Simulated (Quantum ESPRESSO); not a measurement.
Runs of Quantum ESPRESSO 7.5 on MnBr2. The structure is trigonal, space group P-3m1 (No. 164). Conventional cell: a = 3.820 Å, b = 3.820 Å, c = 6.190 Å, α = 90.00°, β = 90.00°, γ = 120.00°. Br (site symmetry 3m) is surrounded by 3 Mn at 2.69 Å. Around Mn (site symmetry -3m) lie 6 Br at 2.69 Å. 

```csv
task,level,potentials or basis,cell,k mesh,form of the LDA correlation,mesh quality,gap on the mesh (eV),pressure (GPa),moment (μB),largest force (eV/Å)
dielectric tensor,PBEsol,GBRV 1.5 PBEsol,as given,"4 × 4 × 2, shifted",-,coarse,-,-1.3,5.00,0.39
phonons,PBEsol,GBRV 1.5 PBEsol,relaxed,"6 × 6 × 4, shifted",-,not flagged,-,0.0,5.00,-
phonons,LDA,GBRV 1.5 LDA,relaxed,"4 × 4 × 2, shifted",PZ81,coarse,-,0.0,5.00,-
dielectric tensor,LDA,GBRV 1.5 LDA,as given,"4 × 4 × 2, shifted",PZ81,coarse,-,-3.5,5.00,0.54
single point,PBEsol,GBRV 1.5 PBEsol,as given,8 × 8 × 5,-,not flagged,(b),-1.4,5.00,0.39
band structure,LDA,GBRV 1.5 LDA,as given,8 × 8 × 5,PZ81,not flagged,1.11,(a),5.00,0.54
phonons,PBEsol,GBRV 1.5 PBEsol,relaxed,"4 × 4 × 2, shifted",-,coarse,-,-0.1,5.00,-
```

Alike in all rows: spin collinear, ferromagnetic start; cutoff (eV) 612; smearing fermi-dirac 0.05 eV.

Estimate the missing entries.

(a) -3.6; (b) 1.40.

Caveats: some runs use coarse meshes; the cell's inner coordinates are idealised or old, which leaves forces on the atoms (some runs); this functional lacks dispersion, which binds the layers, so the pressure and a relaxed spacing across them are unreliable (some runs); the layers were relaxed without a dispersion term, so their spacing and the soft interlayer modes are unreliable (some runs); the cell is more than 3 GPa from zero pressure, which shifts response properties (some runs); an odd mesh through Γ misses points on the zone boundary, where band edges often lie (some runs); some levels on the path didn't converge (some runs).

A k mesh can miss the band edges, and the runs leave out spin-orbit coupling on Br.

Not every run made on this cell is shown here.

Run times: 7 timed runs behind this took 56 s to 35 min of wall time each (median 7.6 min), on 1 to 4 threads or MPI ranks of various Arm Neoverse and Intel Xeon processors. For example: PBEsol single point (3 atoms), 56 s on 2 MPI ranks; LDA band structure (3 atoms), 1.8 min on 2 MPI ranks; PBEsol phonon run (2 runs), 14 to 35 min each on 1 to 4 threads or MPI ranks; LDA phonon run, 26 min on one thread. The times give a sense of scale, and aren't a controlled comparison. The hosts were shared with other jobs.
